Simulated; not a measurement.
# Zr2Al3: one candidate structure, part 2 of 2

Aim: relax Zr2Al3 from this start, structure listed in a database for this formula (Fdd2, No. 43), and see where it ends.

DFT PBE, scalar-relativistic, plane waves, PAW. Earlier steps stand in the parts before.

## (4) Changed: hubbard.sites [{species: Zr, l: d, u_eff: 5.0}], hubbard.double_counting fll

File input.yaml:

```yaml
crystal:
  lattice:
    - [0.0, 6.9792675841, 2.7917276209]
    - [4.8137903226, 0.0, 2.7917276209]
    - [4.8137903226, 6.9792675841, 0.0]
  atoms:
    - { symbol: Zr, position: [0.2700534239, 0.7409601745, 0.1244831078] }
    - { symbol: Zr, position: [0.7409601745, 0.2700534239, 0.8645032938] }
    - { symbol: Zr, position: [0.3854967062, 0.1255168922, 0.5090398255] }
    - { symbol: Zr, position: [0.1255168922, 0.3854967062, 0.9799465761] }
    - { symbol: Al, position: [0.8701347955, 0.8701347955, 0.1298652045] }
    - { symbol: Al, position: [0.1201347955, 0.1201347955, 0.3798652045] }
    - { symbol: Al, position: [0.6800795822, 0.3137086939, 0.5497806568] }
    - { symbol: Al, position: [0.3137086939, 0.6800795822, 0.4564310671] }
    - { symbol: Al, position: [0.7935689329, 0.7002193432, 0.9362913061] }
    - { symbol: Al, position: [0.7002193432, 0.7935689329, 0.5699204178] }
basis:
  ecutwfc: 420
kpoints:
  mp_grid: { grid: [8, 8, 8] }
hamiltonian:
  xc: pbe
  hubbard: { sites: [{ species: Zr, l: d, u_eff: 5.0 }], double_counting: fll }
scf:
  occupations: { method: gaussian, width: 0.1 }
output:
  forces: true
  eigenvalues: true
  stress: true
```

Command:

```bash
$ dft run input.yaml --threads 1 --pin off --max-ram 2560MiB --backend cpu --events-out ev --progress --plain --runs-dir out
```

What it wrote (excerpt; [...] marks lines left out):

```text
Warning: RAYON_NUM_THREADS=1 ignored (pool sized by the plan → 1); use --threads N
Zr: projections on atomic orbitals take those of the free atom [Ar 3d10] 4s2 4p6 4d2 5s2, of charge +0.00 (hamiltonian.pseudopotentials.projection_atoms); the dataset's partial waves leave at most 4.4e-6 of an orbital's norm unspanned inside its sphere
[...]
  atom   5  Al     0.00000000     0.00000000    -0.42235382
  atom   6  Al     0.00000000     0.00000000    -0.42235382
  atom   7  Al     0.02327263     0.01979485     0.10471419
  atom   8  Al    -0.02327263    -0.01979485     0.10471419
[...]
--- Stress (GPa, compression-positive) ---
        3.600938       0.000000       0.000000
        0.000000       4.937853       0.000000
        0.000000       0.000000       3.913678
  P = ⅓ Tr σ = 4.1508 GPa (41.508 kbar)
--- Band table (eV; the first three rows and the last of 95) ---
[...]
Occupation matrices written to <dir>
```

Wall time 95 s (1 thread of Intel Xeon Platinum 8488C (Sapphire Rapids), shared host); peak memory 1.4 GiB.

| run | ending | energy change | pressure (GPa) | gap (eV) | force (eV/Å) | cycles | time |
| --- | --- | --- | --- | --- | --- | --- | --- |
| step 3 | converged | 0 | 0.0 | 0.00 | 0.01 | - | 5.3 min |
| variant | converged | +2.12 eV/atom (U changed: no physical gain or loss) | 4.2 | 0.00 | 0.42 | 10 | 95 s |

Changing the Hubbard U moves the energy by +2.12 eV/atom, and the pressure goes from 0.0 to 4.2 GPa and the largest force goes from 0.01 to 0.42 eV/Å. The U term adds an energy of its own, so the shift says nothing about which run is better.

## (5) Results

The summary covers parts 1 to 2. Changes of volume or cell count from the first structure of part 1.

Formation energies count from the elements, computed with the same settings in runs not shown here.

| quantity | value |
| --- | --- |
| cell (conventional) | a = 9.628 Å, b = 13.959 Å, c = 5.583 Å, α = 90.00°, β = 90.00°, γ = 90.00° |
| space group | Fdd2 (No. 43) |
| volume | 18.76 Å³/atom |
| gap on the mesh | none (metal) |
| formation energy from the elements | -0.520 eV/atom |

What this shows: The space group stayed Fdd2, and from the first guess the volume went from 18.57 to 18.76 Å³/atom. With -0.52 eV/atom it lies under the elements, which doesn't yet make it stable against other compounds of them.
